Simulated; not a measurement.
# InGaAs2: a two-dimensional strain map, part 3 of 3

This session takes InGaAs2 and sets out to strain the cell in the xy plane and along z independently.

DFT PBEsol, scalar-relativistic, plane waves, PAW. The steps go on from the part before.

### 12 p = 0.030, q = 0.030

input.yaml reads:

```yaml
crystal:
  lattice:
    - [4.3517512374, 0.0, 0.0]
    - [0.0, 4.3517512374, 0.0]
    - [0.0, 0.0, 6.14101244]
  atoms:
    - { symbol: In, position: [0.0, 0.0, 0.5] }
    - { symbol: Ga, position: [0.5, 0.5, 0.0] }
    - { symbol: As, position: [0.5, 0.0, 0.768475] }
    - { symbol: As, position: [0.0, 0.5, 0.231525] }
basis:
  ecutwfc: 420
kpoints:
  mp_grid: { grid: [12, 12, 8] }
hamiltonian:
  xc: pbesol
scf:
  occupations: { method: gaussian, width: 0.15 }
output:
  forces: true
  stress: true
  eigenvalues: true
```

Run with:

```console
> dft run input.yaml --threads 1 --pin off --max-ram 2560MiB --backend cpu --events-out ev --progress --plain --runs-dir out
```

Log, shortened:

```text
[...]
SCF converged after 8 iterations
Free energy (F): -18895.284471 eV
[...]
E sigma→0 (E₀):  -18895.284239 eV
Entropy (-TS):   -0.000465 eV (-0.116 meV/atom)
Fermi energy:    6.185207 eV
[...]
--- Forces (eV/Å), atoms counted from 1 ---
  atom   1  In     0.00000000     0.00000000     0.00000000
  atom   2  Ga     0.00000000     0.00000000     0.00000000
  atom   3  As    -0.00000000     0.00000000    -0.03638991
  atom   4  As    -0.00000000     0.00000000     0.03638991
[...]
--- Stress (GPa, compression-positive) ---
       -6.200480       0.000000      -0.000000
        0.000000      -6.200480       0.000000
       -0.000000       0.000000      -5.883959
  P = ⅓ Tr σ = -6.0950 GPa (-60.950 kbar)
--- Band table (eV; the first three rows and the last of 140) ---
[...]
```

It took 51 s on 1 thread of Arm Neoverse V2, shared host; peak memory 0.64 GiB.

### 13 Changed: xc_grid 4, mixing.algorithm msr1, mixing.beta 0.2, mixing.ndim 8

input.yaml, as its differences from that of step 12:

```diff
@@ -12,2 +12,3 @@
   ecutwfc: 420
+  xc_grid: 4
 kpoints:
@@ -18,5 +19,6 @@
   occupations: { method: gaussian, width: 0.15 }
+  mixing: { algorithm: msr1, beta: 0.2, ndim: 8 }
 output:
   forces: true
+  eigenvalues: true
   stress: true
-  eigenvalues: true
```

Run with:

```console
> dft run input.yaml --threads 1 --pin off --max-ram 2560MiB --backend cpu --events-out ev --progress --plain --runs-dir out
```

Log, shortened:

```text
Warning: RAYON_NUM_THREADS=1 ignored (pool sized by the plan → 1); use --threads N
[...]
[... 5 set-up lines as earlier in the session ...]
[...]
Crystal: 4 atoms, lattice volume = 116.297 Å³
[...]
--- Forces (eV/Å), atoms counted from 1 ---
  atom   1  In     0.00000000     0.00000000     0.00000000
  atom   2  Ga     0.00000000     0.00000000     0.00000000
  atom   3  As    -0.00000000     0.00000000    -0.03639092
  atom   4  As    -0.00000000     0.00000000     0.03639092
[...]
--- Stress (GPa, compression-positive) ---
       -6.200603       0.000000      -0.000000
        0.000000      -6.200603       0.000000
       -0.000000       0.000000      -5.884077
  P = ⅓ Tr σ = -6.0951 GPa (-60.951 kbar)
--- Band table (eV; the first three rows and the last of 140) ---
[...]
```

Run time: 54 s. Hardware: 1 thread of Arm Neoverse V2, shared host; peak memory 0.7 GiB.

```
    run     ending  energy change  pressure (GPa)  gap (eV)  force (eV/Å)  cycles  time
step 12  converged              0            -6.1      0.00          0.04       8  51 s
variant  converged   0.0 meV/atom            -6.1      0.00          0.04       8  54 s
```

Changing the numerical grids and mixing leaves the energy as it was (0.0 meV/atom).

### 14 At p = -0.030, q = -0.015

input.yaml, as its differences from that of step 12:

```diff
@@ -2,5 +2,5 @@
   lattice:
-    - [4.3517512374, 0.0, 0.0]
-    - [0.0, 4.3517512374, 0.0]
-    - [0.0, 0.0, 6.14101244]
+    - [4.0982511654, 0.0, 0.0]
+    - [0.0, 4.0982511654, 0.0]
+    - [0.0, 0.0, 5.87271578]
   atoms:
@@ -22 +22,5 @@
   eigenvalues: true
+  write_density: true
+  write_potential: true
+  elf: true
+  volumetric_format: npy
```

Run with:

```console
> dft run input.yaml --threads 1 --pin off --max-ram 2560MiB --backend cpu --events-out ev --progress --plain --runs-dir out
```

Log, shortened:

```text
Warning: RAYON_NUM_THREADS=1 ignored (pool sized by the plan → 1); use --threads N
[...]
[... 5 set-up lines as earlier in the session ...]
[...]
Crystal: 4 atoms, lattice volume = 98.636 Å³
[...]
--- Forces (eV/Å), atoms counted from 1 ---
  atom   1  In     0.00000000    -0.00000000    -0.00000000
  atom   2  Ga     0.00000000    -0.00000000    -0.00000000
  atom   3  As    -0.00000000     0.00000000     0.11413613
  atom   4  As    -0.00000000     0.00000000    -0.11413613
[...]
--- Stress (GPa, compression-positive) ---
        1.868151       0.000000       0.000000
        0.000000       1.868151      -0.000000
        0.000000      -0.000000       1.672675
  P = ⅓ Tr σ = 1.8030 GPa (18.030 kbar)
--- Band table (eV; the first three rows and the last of 140) ---
[...]
```

Run time: 62 s. Hardware: 1 thread of Arm Neoverse V2, shared host; peak memory 0.58 GiB.

Density in a lattice plane of the grid's cell (edges 4.10 and 5.87 Å, at 0.000 of the third edge), which holds In and As.

Values in e/Å³, 12 rows by 8 columns:
```
 0.02  0.05  0.16  0.44  0.77  0.44  0.16  0.05
 0.05  0.10  0.34  2.54 11.40  2.54  0.34  0.10
 0.13  0.19  0.50  5.30 27.45  5.30  0.50  0.19
 0.53  0.40  0.47  1.11  3.04  1.11  0.47  0.40
 5.27  2.11  0.45  0.37  0.39  0.37  0.45  2.11
13.04  4.85  0.49  0.15  0.12  0.15  0.49  4.85
 5.27  2.11  0.29  0.07  0.05  0.07  0.29  2.11
 0.53  0.32  0.11  0.04  0.02  0.04  0.11  0.32
 0.13  0.10  0.05  0.02  0.02  0.02  0.05  0.10
 0.05  0.04  0.03  0.02  0.02  0.02  0.03  0.04
 0.02  0.03  0.03  0.04  0.05  0.04  0.03  0.03
 0.02  0.03  0.06  0.13  0.20  0.13  0.06  0.03
```
Columns run along the first of these edges and rows up along the second, over one cell in 8 and 12 even steps from the bottom left corner. Atoms in the plane (fractional): In at (0.00, 0.50), As at (0.50, 0.77).

ELF in the same plane.

Ten even steps from '0' (0.00) to '9' (0.73):
```
0012468888864210
0024788888887420
0136887545788631
1258885222588852
2368985222589863
2348997434799843
3334899878998433
1233489989984332
0013357888753310
0013335555533310
0013333222333310
1233322111223332
3333321000123333
2233210000012332
2222100000001222
1111000000000111
0000000000000000
0000000111000000
0000012333210000
0000246777642000
```
Columns run along the first of these edges and rows up along the second, over one cell in 16 and 20 even steps from the bottom left corner. Atoms in the plane (fractional): In at (0.00, 0.50), As at (0.50, 0.77).

Both are smooth fields of the valence electrons: close to the nuclei they are not physical.

Maxima of ELF outside the ion cores: 0.77 on the As–Ga line, 1.1 Å from As; 0.75 on the As–In line, 1.1 Å from As.

### 15 Changing settings: xc_grid 1, xc r2scan, ecutwfc left out

input.yaml, as its differences from that of step 14:

```diff
@@ -11,3 +11,3 @@
 basis:
-  ecutwfc: 420
+  xc_grid: 1
 kpoints:
@@ -15,3 +15,3 @@
 hamiltonian:
-  xc: pbesol
+  xc: r2scan
 scf:
@@ -20,7 +20,3 @@
   forces: true
+  eigenvalues: true
   stress: true
-  eigenvalues: true
-  write_density: true
-  write_potential: true
-  elf: true
-  volumetric_format: npy
```

Run with:

```console
> dft run input.yaml --threads 1 --pin off --max-ram 2560MiB --backend cpu --events-out ev --progress --plain --runs-dir out
```

Log, shortened:

```text
Warning: RAYON_NUM_THREADS=1 ignored (pool sized by the plan → 1); use --threads N
[...]
[... 1 set-up line as earlier in the session ...]
Pseudopotential: In, paw, valence charge 13, recommended cutoff 500 eV (meta_gga), In.paw
Pseudopotential: Ga, paw, valence charge 13, recommended cutoff 500 eV (meta_gga), Ga.paw
Pseudopotential: As, paw, valence charge 15, recommended cutoff 500 eV (meta_gga), As.paw
Functional definition: r2SCAN
[...]
Crystal: 4 atoms, lattice volume = 98.636 Å³
[...]
--- Forces (eV/Å), atoms counted from 1 ---
  atom   1  In     0.00000000    -0.00000000    -0.00000000
  atom   2  Ga     0.00000000    -0.00000000    -0.00000000
  atom   3  As    -0.00000000     0.00000000     0.14629921
  atom   4  As    -0.00000000     0.00000000    -0.14629921
[...]
--- Stress (GPa, compression-positive) ---
        2.530655       0.000000       0.000000
        0.000000       2.530655      -0.000000
        0.000000      -0.000000       2.351879
  P = ⅓ Tr σ = 2.4711 GPa (24.711 kbar)
--- Band table (eV; the first three rows and the last of 140) ---
[...]
```

Run time: 89 s. Hardware: 1 thread of Arm Neoverse V2, shared host; peak memory 0.68 GiB.

```
    run     ending   energy change  pressure (GPa)  gap (eV)  force (eV/Å)  cycles  time
step 14  converged               -             1.8      0.00          0.11       7  62 s
variant  converged  not comparable             2.5      0.51          0.15       7  89 s
```

Total energies don't compare across a change of functional; the pressure goes from 1.8 to 2.5 GPa, a gap of 0.51 eV opens on the mesh and the largest force goes from 0.11 to 0.15 eV/Å. The numerical grids and cutoff changed too.

### 16 Point p = -0.030, q = 0.015

input.yaml, as its differences from that of step 14:

```diff
@@ -4,3 +4,3 @@
     - [0.0, 4.0982511654, 0.0]
-    - [0.0, 0.0, 5.87271578]
+    - [0.0, 0.0, 6.05158022]
   atoms:
@@ -22,5 +22 @@
   eigenvalues: true
-  write_density: true
-  write_potential: true
-  elf: true
-  volumetric_format: npy
```

Run with:

```console
> dft run input.yaml --threads 1 --pin off --max-ram 2560MiB --backend cpu --events-out ev --progress --plain --runs-dir out
```

Log, shortened:

```text
Warning: RAYON_NUM_THREADS=1 ignored (pool sized by the plan → 1); use --threads N
[...]
[... 5 set-up lines as earlier in the session ...]
[...]
Crystal: 4 atoms, lattice volume = 101.640 Å³
[...]
--- Forces (eV/Å), atoms counted from 1 ---
  atom   1  In     0.00000000     0.00000000     0.00000000
  atom   2  Ga     0.00000000     0.00000000     0.00000000
  atom   3  As    -0.00000000     0.00000000     0.07216092
  atom   4  As    -0.00000000     0.00000000    -0.07216092
[...]
--- Stress (GPa, compression-positive) ---
        0.370206       0.000000      -0.000000
        0.000000       0.370206       0.000000
       -0.000000       0.000000      -1.335866
  P = ⅓ Tr σ = -0.1985 GPa (-1.985 kbar)
--- Band table (eV; the first three rows and the last of 140) ---
[...]
```

Wall time 46 s (1 thread of Arm Neoverse V2, shared host); peak memory 0.6 GiB.

### 17 Changing settings: occupations.width 0.05

input.yaml, as its differences from that of step 16:

```diff
@@ -17,6 +17,6 @@
 scf:
-  occupations: { method: gaussian, width: 0.15 }
+  occupations: { method: gaussian, width: 0.05 }
 output:
   forces: true
+  eigenvalues: true
   stress: true
-  eigenvalues: true
```

Run with:

```console
> dft run input.yaml --threads 1 --pin off --max-ram 2560MiB --backend cpu --events-out ev --progress --plain --runs-dir out
```

Log, shortened:

```text
Warning: RAYON_NUM_THREADS=1 ignored (pool sized by the plan → 1); use --threads N
[...]
[... 5 set-up lines as earlier in the session ...]
[...]
Crystal: 4 atoms, lattice volume = 101.640 Å³
[...]
--- Forces (eV/Å), atoms counted from 1 ---
  atom   1  In     0.00000000     0.00000000     0.00000000
  atom   2  Ga     0.00000000     0.00000000     0.00000000
  atom   3  As    -0.00000000     0.00000000     0.07215490
  atom   4  As    -0.00000000     0.00000000    -0.07215490
[...]
--- Stress (GPa, compression-positive) ---
        0.370217       0.000000      -0.000000
        0.000000       0.370217       0.000000
       -0.000000       0.000000      -1.336208
  P = ⅓ Tr σ = -0.1986 GPa (-1.986 kbar)
--- Band table (eV; the first three rows and the last of 140) ---
[...]
```

Wall time 45 s (1 thread of Arm Neoverse V2, shared host); peak memory 0.6 GiB.

```
    run     ending       energy change  pressure (GPa)  gap (eV)  force (eV/Å)  cycles  time
step 16  converged                   0            -0.2      0.00          0.07       7  46 s
variant  converged  0.0 meV/atom (σ→0)            -0.2      0.00          0.07       7  45 s
```

Changing the smearing hardly moves the energy: 0.0 meV/atom.

### 18 The scan collected

Energy above the undisturbed cell in meV/atom; points alike by symmetry are filled in, and a dash was not computed:

```
 p \ q  -0.030  -0.015  0.000  0.015  0.030
-0.030    -1.6    -7.3   -9.5   -8.0   -3.2
-0.015       –       –      –      –      –
 0.000    -5.9       –    0.0      –   17.6
 0.015       –       –      –      –      –
 0.030    26.8       –   43.5      –   69.9
```

Pressure in GPa:

| p \ q | -0.030 | -0.015 | 0.000 | 0.015 | 0.030 |
| --- | --- | --- | --- | --- | --- |
| -0.030 | 2.9 | 1.8 | 0.8 | -0.2 | -1.1 |
| -0.015 | – | – | – | – | – |
| 0.000 | -1.1 | – | -2.7 | – | -4.0 |
| 0.015 | – | – | – | – | – |
| 0.030 | -4.0 | – | -5.1 | – | -6.1 |

### 19 What came out

What follows sums up all 3 parts.

| quantity | value |
| --- | --- |
| highest point | 69.9 meV/atom at (p, q) = (0.030, 0.030) |
| lowest point away from the origin | -9.5 meV/atom at (-0.030, 0.000) |
| step 13, run with xc_grid 4, mixing.algorithm msr1, mixing.beta 0.2, mixing.ndim 8 (against step 12) | 0.0 meV/atom |
| step 15, run with xc_grid 1, xc r2scan, ecutwfc left out (against step 14) | converged; the pressure goes from 1.8 to 2.5 GPa; a gap of 0.51 eV opens on the mesh |
| step 17, run with occupations.width 0.05 (against step 16) | 0.0 meV/atom |

**Reading.** Of the points run, the lowest is (-0.030, 0.000), 9.5 meV/atom below the undisturbed cell, which was taken as given and not relaxed at this level. At |p| = |q| = 0.030, points where p and q have the same sign cost 34.2 meV/atom on average, those of opposite sign 11.8: stretching in the plane is cheaper with a contraction along z.
